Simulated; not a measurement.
# Pd2PtS3: from a guess to a relaxed structure

Where does this trial cell of Pd2PtS3 go when cell and atoms are let free?

Computed with an electronic-structure code (DFT PBE, scalar-relativistic, plane waves, PAW, unless a step's input says otherwise).

## Step 1: The starting structure

The structure is tetragonal, space group P4/mmm (No. 123). Conventional cell: a = 3.422 Å, b = 3.422 Å, c = 11.438 Å, α = 90.00°, β = 90.00°, γ = 90.00°. Pd (site symmetry 4mm) is surrounded by 8 S at 2.86 to 2.98 Å. Pt (site symmetry 4/mmm) has 4 Pt at 3.42 Å and 8 S at 3.45 Å as nearest neighbours. Around S (site symmetry 4/mmm) lie 8 Pd at 2.98 Å. 

Structure file:

```xyz
6
Lattice="3.4218 0.0000 0.0000 0.0000 3.4218 0.0000 0.0000 0.0000 11.4384" Properties=species:S:1:pos:R:3 pbc="T T T"
Pd    1.7109    1.7109    9.6924
Pd    1.7109    1.7109    1.7460
Pt    1.7109    1.7109    5.7192
S     0.0000    0.0000    0.0000
S     0.0000    0.0000    8.1733
S     0.0000    0.0000    3.2651
```

Recipe of the guess: species swapped into a database cell of MgSc3Ru2 (P4/mmm, No. 123), with Pt on the Mg sites, S on the Sc sites and Pd on the Ru sites. Its size is a rough estimate.

## Step 2: A first look at the guess

input.yaml

```yaml
crystal:
  lattice:
    - [3.42179459, 0.0, 0.0]
    - [0.0, 3.42179459, 0.0]
    - [0.0, 0.0, 11.4384007]
  atoms:
    - { symbol: Pd, position: [0.5, 0.5, 0.84736025] }
    - { symbol: Pd, position: [0.5, 0.5, 0.15263975] }
    - { symbol: Pt, position: [0.5, 0.5, 0.5] }
    - { symbol: S, position: [0.0, 0.0, 0.0] }
    - { symbol: S, position: [0.0, 0.0, 0.71455228] }
    - { symbol: S, position: [0.0, 0.0, 0.28544772] }
basis:
  ecutwfc: 420
kpoints:
  mp_grid: { grid: [6, 6, 2] }
hamiltonian:
  xc: pbe
scf:
  occupations: { method: gaussian, width: 0.1 }
  lower_state_search: "off"
output:
  forces: true
  stress: true
  eigenvalues: true
```

Launch:

```sh
> dft run input.yaml --threads 1 --pin off --max-ram 2560MiB --backend cpu --events-out ev --progress --plain --runs-dir out
```

The program printed, shortened:

```text
Warning: RAYON_NUM_THREADS=1 ignored (pool sized by the plan → 1); use --threads N
[...]
Pseudopotentials: kind: paw
Pseudopotential: Pd, paw, valence charge 18, recommended cutoff 420 eV (normal), Pd.paw
Pseudopotential: Pt, paw, valence charge 18, recommended cutoff 420 eV (normal), Pt.paw
Pseudopotential: S, paw, valence charge 6, recommended cutoff 420 eV (normal), S.paw
Functional definition: PBE
[...]
Crystal: 6 atoms, lattice volume = 133.929 Å³
Basis set: ecut = 420 eV, 2595 PW (Γ), exchange–correlation on 48×48×160 points (8 copies of the dense FFT grid, shifted against one another)
Bands: 44, of which v1, the nominal top of the filled ones, is band 36 counted from 1 (35 counted from 0)
Symmetry: 16 space group operations
[...]
SCF converged after 8 iterations
Free energy (F): -29169.444294 eV
[...]
E sigma→0 (E₀):  -29169.431567 eV
Entropy (-TS):   -0.025453 eV (-4.242 meV/atom)
Fermi energy:    8.304184 eV
[...]
--- Forces (eV/Å), atoms counted from 1 ---
  atom   1  Pd    -0.00000000     0.00000000    -0.23602179
  atom   2  Pd    -0.00000000     0.00000000     0.23602179
  atom   3  Pt     0.00000000    -0.00000000     0.00000000
  atom   4  S      0.00000000     0.00000000     0.00000000
  atom   5  S      0.00000000     0.00000000     0.25419338
  atom   6  S      0.00000000     0.00000000    -0.25419338
[...]
--- Stress (GPa, compression-positive) ---
      -18.462013       0.000000       0.000000
        0.000000     -18.462013       0.000000
        0.000000       0.000000     -17.867616
  P = ⅓ Tr σ = -18.2639 GPa (-182.639 kbar)
--- Band table (eV; the first three rows and the last of 20) ---
[...]
```

Run time: 6.1 s. Hardware: 1 thread of Arm Neoverse V2, shared host; peak memory 0.41 GiB.

Read-out: pressure -18.3 GPa, largest force 0.25 eV/Å, gap on this mesh none (metal). A cheap, loose relaxation comes first.

## Step 3: Spin check on a coarse mesh

Edit input.yaml of step 2 so:

```diff
@@ -6,5 +6,5 @@
   atoms:
-    - { symbol: Pd, position: [0.5, 0.5, 0.84736025] }
-    - { symbol: Pd, position: [0.5, 0.5, 0.15263975] }
-    - { symbol: Pt, position: [0.5, 0.5, 0.5] }
+    - { symbol: Pd, position: [0.5, 0.5, 0.84736025], spin: 1.0 }
+    - { symbol: Pd, position: [0.5, 0.5, 0.15263975], spin: 1.0 }
+    - { symbol: Pt, position: [0.5, 0.5, 0.5], spin: 1.0 }
     - { symbol: S, position: [0.0, 0.0, 0.0] }
@@ -25 +25,4 @@
   eigenvalues: true
+  populations: true
+magnetization:
+  spin_polarized: true
```

Launch:

```sh
> dft run input.yaml --threads 1 --pin off --max-ram 2560MiB --backend cpu --events-out ev --progress --plain --runs-dir out
```

The program printed, shortened:

```text
[...]
SCF converged after 20 iterations
Magnetization: 0.0000 μB (36.0000 up, 36.0000 down)
Absolute magnetization: 0.0000 μB (∫|ρ↑−ρ↓|, with the PAW one-centre terms)
Spin contamination: 0.0000 ħ² per cell (⟨S²⟩ above its minimum at these occupations)
[...]
        0.000000       0.000000     -17.867653
  P = ⅓ Tr σ = -18.2639 GPa (-182.639 kbar)
--- Band table (eV; the first three rows and the last of 40) ---
[...]
--- Löwdin populations: 6 sites ---
  site symbol       q [e]    m [muB]
     0     Pd     17.1164    -0.0000
     1     Pd     17.1164    -0.0000
     2     Pt     17.8415     0.0000
     3      S      6.5727     0.0000
     4      S      6.4202    -0.0000
     5      S      6.4202    -0.0000
  spilling = 0.007117 (of n_electrons = 72.000000)
```

It took 27 s on 1 thread of Arm Neoverse V2, shared host; peak memory 0.48 GiB.

Per atom:

| atom | Löwdin electrons |
| --- | --- |
| Pd1 | 17.12 |
| Pd2 | 17.12 |
| Pt3 | 17.84 |
| S4 | 6.57 |
| S5 | 6.42 |
| S6 | 6.42 |

The Löwdin counts miss 0.51 of the 72 electrons, which the atomic orbitals do not span, so they are no charges.

The same cell is solved with trial moments on Pd and Pt. The largest site moment that stays is 0.00 μB and the cell's total 0.00 μB. The workflow keeps spin only above 0.25 μB on a site, so the next run goes without spin.

[end of part 1 of 3]
